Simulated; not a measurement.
# A point defect in BN: Cu interstitial

Aim: make a Cu interstitial in a supercell of 64 atoms of BN, relax it, in the charges +1, 0, and find its formation energy, moment and surroundings.

Method: DFT PBE+D3(BJ), scalar-relativistic, plane waves, PAW.

3 further runs of the same task are left out: 3 set aside as unsound or not needed.

### 1 The structure to begin with

It takes space group R3m (No. 160, trigonal). Conventional cell: a = 2.506 Å, b = 2.506 Å, c = 9.885 Å, α = 90.00°, β = 90.00°, γ = 120.00°. Around B (site symmetry 3m) lie 3 N at 1.45 Å. Around N (site symmetry 3m) lie 3 B at 1.45 Å.

Structure file:

```cif
data_structure
_symmetry_space_group_name_H-M 'R3m:H'
_symmetry_Int_Tables_number 160
_cell_length_a 2.5061
_cell_length_b 2.5061
_cell_length_c 9.8847
_cell_angle_alpha 90.000
_cell_angle_beta 90.000
_cell_angle_gamma 120.000
_cell_volume 53.76
loop_
_atom_site_label
_atom_site_type_symbol
_atom_site_symmetry_multiplicity
_atom_site_Wyckoff_symbol
_atom_site_fract_x
_atom_site_fract_y
_atom_site_fract_z
_atom_site_occupancy
B1 B 3 a 0.00000 0.00000 0.00030 1
N1 N 3 a 0.66667 0.33333 0.00060 1
```

It goes back to an entry of the Materials Project, which need not be the stable form.

This cell was relaxed beforehand with the same method: volume 8.96 Å³/atom, gap on the mesh 4.24 eV.

The host's static dielectric tensor, from an earlier linear-response run, has a mean of 5.43.

The perfect supercell (rows -2 2 2; 2 -2 2; 2 2 -2 in vectors of this cell) was computed beforehand with the same settings: E(σ→0) = -17365.1568 eV for 64 atoms, gap 4.70 eV on its own mesh.

### 2 Setting up the defect

The extra atom is put at (0.281, 0.266, 0.234) of the supercell, the middle of a void of radius 1.87 Å. The other atoms start on their ideal sites. Its neighbours are 1 N at 1.88 Å, 1 N at 1.89 Å, 1 B at 1.92 Å, 1 B at 2.02 Å, 1 N at 2.08 Å, 1 N at 2.18 Å, 1 B at 2.21 Å, 1 B at 2.22 Å.

### 3 Relaxing the defect, charge 0

File input.yaml:

```yaml
crystal:
  lattice:
    - [-5.0122276282, -2.8938109704, 6.5897675201]
    - [5.0122276282, -2.8938109704, 6.5897675201]
    - [0.0, 5.7876219407, 6.5897675201]
  atoms:
    - { symbol: B, position: [0.9998487721, 0.4998487721, 0.4998487721] }
    - { symbol: B, position: [0.2498487721, 0.7498487721, 0.4998487721] }
    - { symbol: B, position: [0.2498487721, 0.4998487721, 0.7498487721] }
    - { symbol: B, position: [0.4998487721, 0.4998487721, 0.4998487721] }
    - { symbol: B, position: [0.7498487721, 0.7498487721, 0.4998487721] }
    - { symbol: B, position: [0.9998487721, 0.9998487721, 0.4998487721] }
    - { symbol: B, position: [0.2498487721, 0.2498487721, 0.4998487721] }
    - { symbol: B, position: [0.7498487721, 0.4998487721, 0.7498487721] }
    - { symbol: B, position: [0.9998487721, 0.7498487721, 0.7498487721] }
    - { symbol: B, position: [0.2498487721, 0.9998487721, 0.7498487721] }
    - { symbol: B, position: [0.9998487721, 0.4998487721, 0.9998487721] }
    - { symbol: B, position: [0.2498487721, 0.7498487721, 0.9998487721] }
    - { symbol: B, position: [0.2498487721, 0.4998487721, 0.2498487721] }
    - { symbol: B, position: [0.4998487721, 0.9998487721, 0.4998487721] }
    - { symbol: B, position: [0.7498487721, 0.2498487721, 0.4998487721] }
    - { symbol: B, position: [0.4998487721, 0.7498487721, 0.7498487721] }
    - { symbol: B, position: [0.7498487721, 0.9998487721, 0.7498487721] }
    - { symbol: B, position: [0.9998487721, 0.2498487721, 0.7498487721] }
    - { symbol: B, position: [0.4998487721, 0.4998487721, 0.9998487721] }
    - { symbol: B, position: [0.7498487721, 0.7498487721, 0.9998487721] }
    - { symbol: B, position: [0.9998487721, 0.9998487721, 0.9998487721] }
    - { symbol: B, position: [0.2498487721, 0.2498487721, 0.9998487721] }
    - { symbol: B, position: [0.7498487721, 0.4998487721, 0.2498487721] }
    - { symbol: B, position: [0.9998487721, 0.7498487721, 0.2498487721] }
    - { symbol: B, position: [0.2498487721, 0.9998487721, 0.2498487721] }
    - { symbol: B, position: [0.4998487721, 0.2498487721, 0.7498487721] }
    - { symbol: B, position: [0.4998487721, 0.9998487721, 0.9998487721] }
    - { symbol: B, position: [0.7498487721, 0.2498487721, 0.9998487721] }
    - { symbol: B, position: [0.4998487721, 0.7498487721, 0.2498487721] }
    - { symbol: B, position: [0.7498487721, 0.9998487721, 0.2498487721] }
    - { symbol: B, position: [0.9998487721, 0.2498487721, 0.2498487721] }
    - { symbol: B, position: [0.4998487721, 0.2498487721, 0.2498487721] }
    - { symbol: "N", position: [0.6663677279, 0.1663677279, 0.1663677279] }
    - { symbol: "N", position: [0.9163677279, 0.4163677279, 0.1663677279] }
    - { symbol: "N", position: [0.9163677279, 0.1663677279, 0.4163677279] }
    - { symbol: "N", position: [0.1663677279, 0.1663677279, 0.1663677279] }
    - { symbol: "N", position: [0.4163677279, 0.4163677279, 0.1663677279] }
    - { symbol: "N", position: [0.6663677279, 0.6663677279, 0.1663677279] }
    - { symbol: "N", position: [0.9163677279, 0.9163677279, 0.1663677279] }
    - { symbol: "N", position: [0.4163677279, 0.1663677279, 0.4163677279] }
    - { symbol: "N", position: [0.6663677279, 0.4163677279, 0.4163677279] }
    - { symbol: "N", position: [0.9163677279, 0.6663677279, 0.4163677279] }
    - { symbol: "N", position: [0.6663677279, 0.1663677279, 0.6663677279] }
    - { symbol: "N", position: [0.9163677279, 0.4163677279, 0.6663677279] }
    - { symbol: "N", position: [0.9163677279, 0.1663677279, 0.9163677279] }
    - { symbol: "N", position: [0.1663677279, 0.6663677279, 0.1663677279] }
    - { symbol: "N", position: [0.4163677279, 0.9163677279, 0.1663677279] }
    - { symbol: "N", position: [0.1663677279, 0.4163677279, 0.4163677279] }
    - { symbol: "N", position: [0.4163677279, 0.6663677279, 0.4163677279] }
    - { symbol: "N", position: [0.6663677279, 0.9163677279, 0.4163677279] }
    - { symbol: "N", position: [0.1663677279, 0.1663677279, 0.6663677279] }
    - { symbol: "N", position: [0.4163677279, 0.4163677279, 0.6663677279] }
    - { symbol: "N", position: [0.6663677279, 0.6663677279, 0.6663677279] }
    - { symbol: "N", position: [0.9163677279, 0.9163677279, 0.6663677279] }
    - { symbol: "N", position: [0.4163677279, 0.1663677279, 0.9163677279] }
    - { symbol: "N", position: [0.6663677279, 0.4163677279, 0.9163677279] }
    - { symbol: "N", position: [0.9163677279, 0.6663677279, 0.9163677279] }
    - { symbol: "N", position: [0.1663677279, 0.9163677279, 0.4163677279] }
    - { symbol: "N", position: [0.1663677279, 0.6663677279, 0.6663677279] }
    - { symbol: "N", position: [0.4163677279, 0.9163677279, 0.6663677279] }
    - { symbol: "N", position: [0.1663677279, 0.4163677279, 0.9163677279] }
    - { symbol: "N", position: [0.4163677279, 0.6663677279, 0.9163677279] }
    - { symbol: "N", position: [0.6663677279, 0.9163677279, 0.9163677279] }
    - { symbol: "N", position: [0.1663677279, 0.9163677279, 0.9163677279] }
    - { symbol: Cu, position: [0.28125, 0.265625, 0.234375], spin: 2.0 }
  host:
    lattice:
      - [1.253056907, 0.7234527426, 3.2948837601]
      - [-1.253056907, 0.7234527426, 3.2948837601]
      - [0.0, -1.4469054852, 3.29488376]
    atoms:
      - { symbol: B, position: [0.9996975441, 0.9996975441, 0.9996975441] }
      - { symbol: "N", position: [0.3327354559, 0.3327354559, 0.3327354559] }
basis:
  ecutwfc: 420
  xc_grid: 2
kpoints:
  mp_grid: { grid: [1, 1, 1], shift: [0.0, 0.0, 0.0] }
hamiltonian:
  xc: pbe
  dispersion: d3bj
scf:
  occupations: { method: gaussian, width: 0.01 }
output:
  forces: true
  stress: false
  eigenvalues: true
  populations: true
  charged_corrections:
    defect_position: [0.28125, 0.265625, 0.234375]
    epsilon: [[6.5997, 0.0, 0.0], [0.0, 6.5997, 0.0], [0.0, 0.0, 3.0904]]
magnetization:
  spin_polarized: true
relax:
  adjacent_minimum: "off"
  f_tol: 0.025
  max_steps: 45
```

Run with:

```
> dft run input.yaml --threads 4 --pin off --max-ram 10240MiB --backend cpu --events-out ev --progress --plain --runs-dir out
```

The log of the run, shortened:

```text
Warning: RAYON_NUM_THREADS=4 ignored (pool sized by the plan → 4); use --threads N
[...]
Pseudopotentials: kind: paw
Pseudopotential: B, paw, valence charge 3, recommended cutoff 420 eV (normal), B.paw
Pseudopotential: N, paw, valence charge 5, recommended cutoff 420 eV (normal), N.paw
Pseudopotential: Cu, paw, valence charge 19, recommended cutoff 420 eV (normal), Cu.paw
Functional definition: PBE
[...]
Crystal: 65 atoms, lattice volume = 573.485 Å³
Basis set: ecut = 420 eV, 11189 PW (Γ), exchange–correlation on 120×120×120 points (8 copies of the dense FFT grid, shifted against one another)
Bands: 204, of which v1, the nominal top of the filled ones, is band 138 counted from 1 (137 counted from 0)
[...]
spin-set hold released at iteration 7 (site moments contracting): the magnetisation degrees of freedom join the quasi-Newton model from the next iteration; the mixer history was flushed
[...]
relax step   1: F+E_penalty+E_count = -23985.23008481 eV  Δ(F+E_penalty+E_count) = +0.000e0 eV  max|allowed force component| = 3.460e0 eV/Å  Δτ_max = 0.0000 Å  (13 SCF iters, dr2 threshold 1.56e-5 eV, accepted)
[...]
Starting moments: Σ|m| = 2 μB on 1 of 65 sites; this step starts from the density that it was given
[...]
spin=Collinear: Resta preconditioning applied to the charge; magnetization (m = ρ↑ − ρ↓) channel mixes plain (no charge-response kernel on spin).
[...]
SCF iter   3: F=—  HF=-23985.843875 eV  |F-HF|=—  |Δ(HF+E_count)|=   2.48e-1  Δρ=3.19e-3 (↑3.19e-3 ↓3.16e-3)  dr2=1.61e-1  dr2_m=1.01e-4  M=1.000 μB ∫|m|=1.211 μB  β_m=0.45  ethr=4.56e-4  ⟨swp⟩=3.0  Hψ=502  notcnv=0  defer=121
```

### 4 The output, continued: Cu interstitial, charge +0, atoms relaxed at the host's cell

The log, continued, shortened:

```text
SCF iter   4: F=—  HF=-23985.813329 eV  |F-HF|=—  |Δ(HF+E_count)|=   3.05e-2  Δρ=1.14e-3 (↑1.14e-3 ↓1.13e-3)  dr2=2.27e-2  dr2_m=4.53e-5  M=1.000 μB ∫|m|=1.213 μB  β_m=0.58  ethr=5.84e-5  ⟨swp⟩=2.0  Hψ=757  notcnv=0  defer=121
[...]
relax step   2: F+E_penalty+E_count = -23985.81540889 eV  Δ(F+E_penalty+E_count) = -5.853e-1 eV  max|allowed force component| = 2.630e0 eV/Å  Δτ_max = 0.1116 Å  (8 SCF iters, dr2 threshold 1.00e-4 eV, accepted)
[...]
--- Forces (eV/Å), atoms counted from 1 ---
  atom   1  B     -0.00490373     0.00000924    -0.00406260
  atom   2  B     -0.00154963     0.00127888    -0.00011361
  atom   3  B     -0.00067584    -0.00074135     0.00189750
  atom   4  B      0.00070161     0.00286113    -0.00437839
  atom   5  B     -0.00032095     0.00272112     0.00232023
  atom   6  B      0.00160414     0.00085962     0.00141607
  atom   7  B     -0.00523696    -0.00369406    -0.00462256
  atom   8  B     -0.00110768    -0.00058851     0.00334906
[...]
```

### 5 More of the same log: Cu interstitial, charge +0, atoms relaxed at the host's cell

The log, continued:

```text
  atom  64  N     -0.00170451    -0.00161023    -0.00546942
  atom  65  Cu     0.00532383    -0.00675613    -0.00183044
  max |Σ_I F_I| component: 1.86e-5 eV/Å
--- Band table (eV) ---
[... 2 lines left out ...]
--- Relaxed structure (13 steps of the walk, 11 accepted, 0 SCFs on fresh bases) ---
  F+E_penalty+E_count = -23986.49940619 eV   max|allowed force component| = 1.675e-2 eV/Å
  atoms:
    - { symbol: B, position: [0.9983839508489456, 0.4992499743804522, 0.5116742717093131] }
    - { symbol: B, position: [0.25185200342132663, 0.7540303346569481, 0.49178600479304985] }
    - { symbol: B, position: [0.2508473757069134, 0.5038871984792895, 0.7397683026128685] }
    - { symbol: B, position: [0.5041173853992353, 0.5068602502984512, 0.49431764311033677] }
    - { symbol: B, position: [0.7473927870380257, 0.747225613825004, 0.5095157375125232] }
    - { symbol: B, position: [1.000212957461618, 1.0026718014367513, 0.4905258625880975] }
    - { symbol: B, position: [0.2551162263215573, 0.2546598136396223, 0.5200172898529365] }
    - { symbol: B, position: [0.746720381529501, 0.49653870132254907, 0.7587599342503282] }
    - { symbol: B, position: [1.0015737615689517, 0.7542225797318192, 0.7412458083989594] }
    - { symbol: B, position: [0.24685965376931118, 0.9962442258486865, 0.7588519591047809] }
    - { symbol: B, position: [0.997470162339217, 0.5014492138259963, 0.987732335138193] }
    - { symbol: B, position: [0.24656442729257605, 0.7466132445346461, 1.008380702574145] }
    - { symbol: B, position: [0.25329295462140017, 0.5074018944491738, 0.26710934946594034] }
    - { symbol: B, position: [0.5035397649442106, 1.001990550870727, 0.5171507895397667] }
    - { symbol: B, position: [0.75294990299337, 0.25558881175543746, 0.49338033681139754] }
    - { symbol: B, position: [0.49575232422222415, 0.7452027611034092, 0.7574651451366291] }
    - { symbol: B, position: [0.7519070827037166, 1.0042932987554958, 0.7414141444898357] }
    - { symbol: B, position: [0.9957028021977982, 0.24574757113510204, 0.7578991565269693] }
    - { symbol: B, position: [0.5017901652973797, 0.5027371003135875, 1.0120966330697045] }
    - { symbol: B, position: [0.7506846658884585, 0.7529273150852371, 0.9905597951569729] }
    - { symbol: B, position: [0.9953806195469401, 0.9952092873544105, 1.0074193690228541] }
    - { symbol: B, position: [0.24158126677157446, 0.24565773146220396, 0.978037548856324] }
    - { symbol: B, position: [0.7518251678330422, 0.5049784686426245, 0.2420325516725353] }
    - { symbol: B, position: [0.9963141993062111, 0.7466858609058535, 0.2587550335928935] }
    - { symbol: B, position: [0.24636475284146842, 0.9958306784681021, 0.23548106767334326] }
    - { symbol: B, position: [0.4990448601976617, 0.25111250743651503, 0.737361193168951] }
    - { symbol: B, position: [0.4948668034484456, 0.9952309375303358, 0.9832108718232172] }
    - { symbol: B, position: [0.7512775477058209, 0.24954616722549788, 1.01226798860145] }
    - { symbol: B, position: [0.4982544170943609, 0.7491480185722703, 0.23768539039306635] }
    - { symbol: B, position: [0.7522377128183424, 1.000419864324054, 0.26293075966807017] }
    - { symbol: B, position: [0.9894357555943272, 0.24726682977696796, 0.23427220806188553] }
    - { symbol: B, position: [0.5073603178343933, 0.25235198288493443, 0.26759989698023656] }
    - { symbol: N, position: [0.6752252606300623, 0.17039654606461507, 0.1831088643102609] }
    - { symbol: N, position: [0.9140969048384432, 0.41819254859947097, 0.1544468276300851] }
    - { symbol: N, position: [0.9162268383720509, 0.1690531874752183, 0.4070274304882835] }
    - { symbol: N, position: [0.1508592782204774, 0.1577223006941945, 0.14385790412554533] }
    - { symbol: N, position: [0.42316365486527124, 0.42606724851189226, 0.18542896443115772] }
    - { symbol: N, position: [0.6681159678663511, 0.6699375521144142, 0.15744553376468146] }
    - { symbol: N, position: [0.9133715399874758, 0.9124438263457809, 0.17496976457747415] }
    - { symbol: N, position: [0.42689230887070645, 0.17540753808939835, 0.44315907594088944] }
    - { symbol: N, position: [0.6706800471724372, 0.4231927557256138, 0.41076916777609584] }
    - { symbol: N, position: [0.9139644923197312, 0.6636993794976154, 0.42614064130381163] }
    - { symbol: N, position: [0.6696167163031848, 0.1716554193946761, 0.6593608086076653] }
    - { symbol: N, position: [0.9131219776086099, 0.4131755388238491, 0.6752682215219321] }
    - { symbol: N, position: [0.9124753241936367, 0.1619906433913597, 0.9238210667896838] }
    - { symbol: N, position: [0.16496097147426098, 0.6658065236887392, 0.177262341044439] }
    - { symbol: N, position: [0.40978535959177276, 0.9085582395057196, 0.14782829538222286] }
    - { symbol: N, position: [0.17056583453143367, 0.4208481752186224, 0.43366385139535996] }
    - { symbol: N, position: [0.4193312013915858, 0.671733768877564, 0.40958610243557203] }
    - { symbol: N, position: [0.6670359445046953, 0.9167766087935606, 0.4291979969783726] }
    - { symbol: N, position: [0.16505690065545384, 0.16486866916383605, 0.6777300238063568] }
    - { symbol: N, position: [0.419078315792727, 0.42183432486827793, 0.6593019616790265] }
    - { symbol: N, position: [0.6632013974998848, 0.6624960951221813, 0.6749241878346792] }
    - { symbol: N, position: [0.9188758401069166, 0.9213642107344076, 0.6587557249062749] }
    - { symbol: N, position: [0.4095815957552802, 0.1610302210044, 0.8974480920405892] }
    - { symbol: N, position: [0.6656171709891181, 0.4153565193874166, 0.9280251715052561] }
    - { symbol: N, position: [0.9176326190029325, 0.6704228776136908, 0.9073579970554773] }
    - { symbol: N, position: [0.16516471474037164, 0.9174173488657751, 0.40599269705500063] }
    - { symbol: N, position: [0.16901655619361539, 0.6716896676884958, 0.6588374371706309] }
    - { symbol: N, position: [0.41415511811677574, 0.913331182266204, 0.6765558909252771] }
    - { symbol: N, position: [0.16179185716797784, 0.4160663829175129, 0.9012158204154888] }
    - { symbol: N, position: [0.41311098138984326, 0.6630114841923677, 0.9249273369482983] }
    - { symbol: N, position: [0.66591671026315, 0.9181732382344275, 0.9055859001028184] }
    - { symbol: N, position: [0.1610406884517801, 0.9107655443512968, 0.9229587998429035] }
    - { symbol: Cu, position: [0.31477375457366413, 0.22708684274525232, 0.20463801885081745] }
--- Löwdin populations: 65 sites ---
  site symbol       q [e]    m [muB]
     0      B      2.6093     0.0032
     1      B      2.6071    -0.0007
     2      B      2.6116     0.0058
     3      B      2.6079     0.0021
     4      B      2.6060     0.0002
     5      B      2.6087    -0.0008
     6      B      2.6476     0.0040
     7      B      2.6071     0.0014
     8      B      2.6147     0.0151
     9      B      2.6091     0.0012
    10      B      2.6101     0.0010
    11      B      2.6061     0.0005
    12      B      2.6704     0.0154
    13      B      2.6126     0.0114
    14      B      2.6052     0.0026
    15      B      2.6211     0.0256
    16      B      2.6101     0.0089
    17      B      2.6224     0.0240
    18      B      2.6201     0.0140
    19      B      2.6062     0.0027
    20      B      2.6111     0.0035
    21      B      2.7046     0.0016
    22      B      2.6097     0.0087
    23      B      2.6200     0.0242
    24      B      2.7358     0.0582
    25      B      2.6231     0.0319
    26      B      2.6186     0.0007
    27      B      2.6119     0.0038
    28      B      2.6263     0.0382
    29      B      2.6115     0.0070
    30      B      2.6635     0.0561
    31      B      2.8198     0.1342
    32      N      5.3304     0.0165
    33      N      5.3307     0.0002
    34      N      5.3340     0.0062
    35      N      5.3436     0.0396
    36      N      5.3438     0.0423
    37      N      5.3310    -0.0004
    38      N      5.3336    -0.0017
    39      N      5.3350     0.0432
    40      N      5.3370     0.0090
    41      N      5.3349    -0.0006
    42      N      5.3311    -0.0013
    43      N      5.3343    -0.0009
    44      N      5.3338    -0.0010
    45      N      5.3324    -0.0025
    46      N      5.3273     0.0100
    47      N      5.3449     0.0016
    48      N      5.3348     0.0075
    49      N      5.3403     0.0078
    50      N      5.3331    -0.0019
    51      N      5.3318    -0.0009
    52      N      5.3339     0.0018
    53      N      5.3330    -0.0016
    54      N      5.3324    -0.0003
    55      N      5.3404     0.0079
    56      N      5.3330    -0.0013
    57      N      5.3360     0.0191
    58      N      5.3325    -0.0006
    59      N      5.3324    -0.0020
    60      N      5.3348     0.0066
    61      N      5.3322    -0.0018
    62      N      5.3349     0.0010
    63      N      5.3359    -0.0001
    64     Cu     18.2763     0.2392
  spilling = 0.006710 (of n_electrons = 275.000000)
```

It took 46 s on 4 threads of Intel Xeon 6975P-C (Granite Rapids), shared host; peak memory 1.1 GiB.

The steps of the relaxation:

```
step  energy from step 1 (eV/cell)  largest force component (eV/Å)
   1                        0.0000                          3.4603
   2                       -0.5853                          2.6298
   3                       -0.9568                          1.4929
   4                       -1.1124                          0.4810
   5                       -1.1784                          0.5714
   6                       -1.2566                          0.1236
  7x                       -1.2565                          0.3167
   8                       -1.2566                          0.1236
  9x                       -1.2565                          0.3167
  10                       -1.2669                          0.0839
  11                       -1.2686                          0.0584
  12                       -1.2693                          0.0168
  13                       -1.2693                          0.0168
```

Step 1 is the start. Step 13 solves the same geometry again. 2 steps were tried and not accepted (marked x).

Largest move: Cu65, 0.46 Å.


(Continued in part 2 of 4.)
